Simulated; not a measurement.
**C₄H₉Cl₂InN₂: one molecule under many settings**

How do the results and run time of C₄H₉Cl₂InN₂ respond when the settings are drawn wide?

Program: an electronic-structure code, Gaussian basis. Level of theory: the settings change from run to run. These are calculated values, not measurements.

## 1. The geometry

An earlier PBE0-D4 in a triple-zeta def2 set relaxation fixed the geometry. In takes a core potential in def2 sets; no spin-orbit term is included.

SMILES `CC1=[N+](C)[In-]([Cl])([Cl])[N]1C`, 18 atoms, charge 0, spin multiplicity 1.

Atoms are counted from 1 here; the program's logs count them from 0.

Bond lengths: C1–C2 1.491 Å, C1–H10 1.092 Å, C1–H11 1.093 Å, C1–H12 1.087 Å, C2–N3 1.324 Å, C2–N8 1.322 Å, N3–C4 1.436 Å, N3–In5 2.164 Å, C4–H13 1.097 Å, C4–H14 1.089 Å, C4–H15 1.097 Å, In5–Cl6 2.325 Å, In5–Cl7 2.325 Å, In5–N8 2.167 Å, N8–C9 1.437 Å, C9–H16 1.096 Å, C9–H17 1.096 Å, C9–H18 1.090 Å. Angles: C2–C1–H10 109.9°, C2–C1–H11 109.8°, C2–C1–H12 112.1°, H10–C1–H11 107.2°, H10–C1–H12 108.9°, H11–C1–H12 108.8°, C1–C2–N3 122.1°, C1–C2–N8 124.2°, N3–C2–N8 113.7°, C2–N3–C4 123.5°, C2–N3–In5 92.5°, C4–N3–In5 144.0°, N3–C4–H13 112.4°, N3–C4–H14 109.1°, N3–C4–H15 112.4°, H13–C4–H14 107.3°, H13–C4–H15 108.0°, H14–C4–H15 107.3° and more.

## 2. r2SCAN50/def2-TZVP

Options: charge +1, multiplicity 2, D3(BJ) dispersion.

The input, in.yaml:

```yaml
crystal:
  periodic: [false, false, false]
  atoms:
    - {symbol: C, position_ang: [1.041872, -1.426836, -0.093136]}
    - {symbol: C, position_ang: [0.164454, -0.225261, -0.001324]}
    - {symbol: N, position_ang: [-0.423764, 0.299305, -1.064876]}
    - {symbol: C, position_ang: [-0.284209, -0.233618, -2.390987]}
    - {symbol: In, position_ang: [-1.363544, 1.856570, 0.106791]}
    - {symbol: Cl, position_ang: [-3.654686, 1.676932, 0.456703]}
    - {symbol: Cl, position_ang: [-0.519124, 4.009473, -0.130574]}
    - {symbol: N, position_ang: [-0.102031, 0.416960, 1.123277]}
    - {symbol: C, position_ang: [0.417482, 0.052043, 2.412818]}
    - {symbol: H, position_ang: [0.490718, -2.256261, -0.542041]}
    - {symbol: H, position_ang: [1.892675, -1.214556, -0.745114]}
    - {symbol: H, position_ang: [1.414263, -1.736256, 0.880567]}
    - {symbol: H, position_ang: [0.759764, -0.250891, -2.726345]}
    - {symbol: H, position_ang: [-0.838522, 0.394151, -3.087670]}
    - {symbol: H, position_ang: [-0.685380, -1.250875, -2.477114]}
    - {symbol: H, position_ang: [0.099656, -0.949644, 2.724240]}
    - {symbol: H, position_ang: [1.511932, 0.095297, 2.451142]}
    - {symbol: H, position_ang: [0.040942, 0.754765, 3.155444]}
basis:
  gaussian: {orbitals: def2-TZVP}
total_charge: 1
magnetization: {spin_polarized: true, initial_magnetization: 1}
hamiltonian: {xc: {name: r2SCAN50}, dispersion: d3bj}
output: {forces: true}
```

Started as:

```bash
$ dft run in.yaml --threads 4 --pin off --events-out ev --progress --plain --max-ram 46080MiB --backend cuda --devices 0, --max-vram 37GiB
```

The program printed, shortened:

```text
Warning: the engine holds no damping parameters fitted to this dispersion correction and functional, so the run takes those fitted to r2scan50 beside the three-body term, which d3bj leaves out (hamiltonian.dispersion, under Limitations)
Functional definition: r2SCAN50
  name "r2SCAN50"
  cite "Bursch, Neugebauer, Ehlert & Grimme, J. Chem. Phys. 156, 134105 (2022) doi:10.1063/5.0086040"
  cite "Furness, Kaplan, Ning, Perdew & Sun, J. Phys. Chem. Lett. 11, 8208 (2020) doi:10.1021/acs.jpclett.0c02405"
  cite "Furness, Kaplan, Ning, Perdew & Sun, J. Phys. Chem. Lett. 11, 9248 (2020) doi:10.1021/acs.jpclett.0c03077"
  parent r2scan
[...]
2721 factors; their error is unknown
[...]
mean field -37485.55273635 eV, -1377.5686544407 hartree, gradient 7.5e-5 eV, S^2 0.854816; 0 other end points of the search recorded, 0 dependent functions left out
[...]
reference -37485.55274852 eV, -1377.5686548880 hartree; 51, 50 occupied and 313, 314 virtual orbitals, 2721 factors
Total energy: -37485.77180841 eV, -1377.5767051903 hartree
Atom 0 at     1.041872    -1.426836    -0.093136 Å, force    -0.007448     0.010465     0.004195 eV/Å
Atom 1 at     0.164454    -0.225261    -0.001324 Å, force     1.281125    -1.733847    -0.040487 eV/Å
Atom 2 at    -0.423764     0.299305    -1.064876 Å, force     0.134093    -0.221753     0.109790 eV/Å
Atom 3 at    -0.284209    -0.233618    -2.390987 Å, force    -0.175900     0.205141    -0.548997 eV/Å
Atom 4 at    -1.363544     1.856570     0.106791 Å, force    -1.742451     2.380299     0.144603 eV/Å
Atom 5 at    -3.654686     1.676932     0.456703 Å, force     0.918121    -0.174776    -0.128135 eV/Å
Atom 6 at    -0.519124     4.009473    -0.130574 Å, force    -0.104833    -0.935891     0.063663 eV/Å
Atom 7 at    -0.102031     0.416960     1.123277 Å, force     0.131827    -0.201277    -0.201107 eV/Å
Atom 8 at     0.417482     0.052043     2.412818 Å, force    -0.075445     0.242826     0.567824 eV/Å
Atom 9 at     0.490718    -2.256261    -0.542041 Å, force     0.127362     0.227054     0.140346 eV/Å
Atom 10 at     1.892675    -1.214556    -0.745114 Å, force    -0.218642    -0.032265     0.189112 eV/Å
Atom 11 at     1.414263    -1.736256     0.880567 Å, force    -0.122362     0.099886    -0.313904 eV/Å
Atom 12 at     0.759764    -0.250891    -2.726345 Å, force    -0.262419    -0.015115     0.391051 eV/Å
Atom 13 at    -0.838522     0.394151    -3.087670 Å, force     0.149842    -0.157074     0.316661 eV/Å
Atom 14 at    -0.685380    -1.250875    -2.477114 Å, force     0.170908     0.299603     0.324793 eV/Å
Atom 15 at     0.099656    -0.949644     2.724240 Å, force     0.068131     0.251864    -0.385984 eV/Å
Atom 16 at     1.511932     0.095297     2.451142 Å, force    -0.345814    -0.058026    -0.308517 eV/Å
Atom 17 at     0.040942     0.754765     3.155444 Å, force     0.073905    -0.187113    -0.324907 eV/Å
Dipole moment:     1.460279    -1.994365    -0.119992 e Å
```

Wall time 6.5 s (1 × H100 (card shared with other runs) with 4 threads of AMD EPYC 7R13, shared host); peak host memory 1.3 GiB.

Largest force 2.953 eV/Å, ⟨S²⟩ 0.855. The spin excess of 0.10 shows a contaminated determinant.

## 3. LC-wPBE/ANO-RCC-VTZP

Set apart from the defaults: coordinates scaled by 1.12.

The input, in.yaml:

```yaml
crystal:
  periodic: [false, false, false]
  atoms:
    - {symbol: C, position_ang: [1.166897, -1.598056, -0.104313]}
    - {symbol: C, position_ang: [0.184189, -0.252293, -0.001483]}
    - {symbol: N, position_ang: [-0.474616, 0.335222, -1.192662]}
    - {symbol: C, position_ang: [-0.318314, -0.261653, -2.677906]}
    - {symbol: In, position_ang: [-1.527170, 2.079358, 0.119606]}
    - {symbol: Cl, position_ang: [-4.093248, 1.878164, 0.511507]}
    - {symbol: Cl, position_ang: [-0.581419, 4.490610, -0.146243]}
    - {symbol: N, position_ang: [-0.114274, 0.466995, 1.258070]}
    - {symbol: C, position_ang: [0.467580, 0.058288, 2.702356]}
    - {symbol: H, position_ang: [0.549604, -2.527012, -0.607086]}
    - {symbol: H, position_ang: [2.119796, -1.360302, -0.834527]}
    - {symbol: H, position_ang: [1.583975, -1.944606, 0.986235]}
    - {symbol: H, position_ang: [0.850935, -0.280997, -3.053506]}
    - {symbol: H, position_ang: [-0.939145, 0.441450, -3.458191]}
    - {symbol: H, position_ang: [-0.767625, -1.400980, -2.774368]}
    - {symbol: H, position_ang: [0.111615, -1.063601, 3.051149]}
    - {symbol: H, position_ang: [1.693363, 0.106733, 2.745279]}
    - {symbol: H, position_ang: [0.045855, 0.845337, 3.534097]}
basis:
  gaussian: {orbitals: ANO-RCC-VTZP}
hamiltonian: {xc: {name: LC-wPBE}}
```

Same command.

The program printed, shortened:

```text
Functional definition: LC-wPBE
  name "LC-wPBE"
  cite "Vydrov & Scuseria, J. Chem. Phys. 125, 234109 (2006) doi:10.1063/1.2409292"
  cite "Heyd & Scuseria, J. Chem. Phys. 120, 7274 (2004) doi:10.1063/1.1668634"
  cite "Ernzerhof & Perdew, J. Chem. Phys. 109, 3313 (1998) doi:10.1063/1.476928"
  cite "Perdew, Burke & Ernzerhof, Phys. Rev. Lett. 77, 3865 (1996) doi:10.1103/PhysRevLett.77.3865"
  parent pbe
[...]
3105 factors; their error is unknown
997 factors; integrals over basis functions are off by at most 3.4e-5 eV
[...]
mean field -192407.20966728 eV, -7070.8345369817 hartree, gradient 3.2e-5 eV, S^2 0.000000; 0 other end points of the search recorded, 0 dependent functions left out
reference -192407.20966729 eV, -7070.8345369822 hartree; 65, 65 occupied and 377, 377 virtual orbitals, 3105 factors
Total energy: -192407.20966729 eV, -7070.8345369822 hartree
Relativity: scalar
```

It took 11 s on 1 × H100 (card shared with other runs) with 4 threads of AMD EPYC 7R13, shared host; peak host memory 1.4 GiB.

## 4. wB97X-V/def2-SVPD

Set apart from the defaults: atoms shaken by 0.03 Å, finite nuclei, the search for lower states set to light.

The input, in.yaml:

```yaml
crystal:
  periodic: [false, false, false]
  atoms:
    - {symbol: C, position_ang: [1.006162, -1.469582, -0.089637]}
    - {symbol: C, position_ang: [0.107667, -0.211402, -0.006018]}
    - {symbol: N, position_ang: [-0.399933, 0.303868, -1.036637]}
    - {symbol: C, position_ang: [-0.230956, -0.292264, -2.378483]}
    - {symbol: In, position_ang: [-1.367862, 1.832902, 0.140540]}
    - {symbol: Cl, position_ang: [-3.664637, 1.651140, 0.439364]}
    - {symbol: Cl, position_ang: [-0.469108, 4.023667, -0.144351]}
    - {symbol: N, position_ang: [-0.089159, 0.423469, 1.096060]}
    - {symbol: C, position_ang: [0.458606, 0.069688, 2.386110]}
    - {symbol: H, position_ang: [0.487549, -2.278855, -0.521597]}
    - {symbol: H, position_ang: [1.867274, -1.198478, -0.756589]}
    - {symbol: H, position_ang: [1.465154, -1.736591, 0.841115]}
    - {symbol: H, position_ang: [0.775025, -0.229214, -2.752186]}
    - {symbol: H, position_ang: [-0.849189, 0.361866, -3.087140]}
    - {symbol: H, position_ang: [-0.691977, -1.211541, -2.450633]}
    - {symbol: H, position_ang: [0.122529, -0.948007, 2.735100]}
    - {symbol: H, position_ang: [1.515208, 0.064362, 2.430772]}
    - {symbol: H, position_ang: [0.026596, 0.734054, 3.138893]}
basis:
  gaussian: {orbitals: def2-SVPD, nuclear_model: gaussian}
hamiltonian: {xc: {name: wB97X-V}}
scf: {lower_state_search: light}
output: {forces: true}
```

The command is unchanged.

The program printed, shortened:

```text
Functional definition: wB97X-V
  name "wB97X-V"
  cite "Mardirossian & Head-Gordon, Phys. Chem. Chem. Phys. 16, 9904 (2014) doi:10.1039/C3CP54374A"
  cite "Becke, J. Chem. Phys. 107, 8554 (1997) doi:10.1063/1.475007"
  cite "Vydrov & Van Voorhis, J. Chem. Phys. 133, 244103 (2010) doi:10.1063/1.3521275"
[...]
      + integral(e_c_pw_opposite_spin*poly(b97_u_opposite, cos0, cos1)) + vv10(b, c)
2825 factors; integrals over basis functions are off by at most 9.2e-4 eV
903 factors; integrals over basis functions are off by at most 2.4e-5 eV
[...]
mean field -37478.49534484 eV, -1377.3093000862 hartree, gradient 7.5e-5 eV, S^2 0.000000; 0 other end points of the search recorded, 0 dependent functions left out
[...]
reference -37478.49534173 eV, -1377.3092999719 hartree; 51, 51 occupied and 227, 227 virtual orbitals, 2825 factors
Total energy: -37478.49534173 eV, -1377.3092999719 hartree
[...]
Atom 8 at     0.458606     0.069688     2.386110 Å, force    -2.296228    -1.140032     0.459956 eV/Å
Atom 9 at     0.487549    -2.278855    -0.521597 Å, force    -0.839256    -1.349838    -0.638513 eV/Å
Atom 10 at     1.867274    -1.198478    -0.756589 Å, force    -0.588299    -0.246385     0.189392 eV/Å
Atom 11 at     1.465154    -1.736591     0.841115 Å, force     0.003805    -0.283098     0.917248 eV/Å
Atom 12 at     0.775025    -0.229214    -2.752186 Å, force     0.916633    -0.324109    -0.061915 eV/Å
Atom 13 at    -0.849189     0.361866    -3.087140 Å, force     0.794483    -0.672881     0.745752 eV/Å
Atom 14 at    -0.691977    -1.211541    -2.450633 Å, force    -0.729883    -2.806191    -0.082607 eV/Å
Atom 15 at     0.122529    -0.948007     2.735100 Å, force     0.165826     0.461736    -0.419653 eV/Å
Atom 16 at     1.515208     0.064362     2.430772 Å, force     1.649757     0.334735    -0.016924 eV/Å
Atom 17 at     0.026596     0.734054     3.138893 Å, force     0.272770     0.338296     0.080884 eV/Å
Dipole moment:     0.756119    -1.194841    -0.059393 e Å
```

Wall time 5.5 s (1 × H100 (card shared with other runs) with 4 threads of AMD EPYC 7R13, shared host); peak host memory 1.1 GiB.

Largest force 5.466 eV/Å, dipole 6.80 D.

(Part 1 of 2 ends here.)
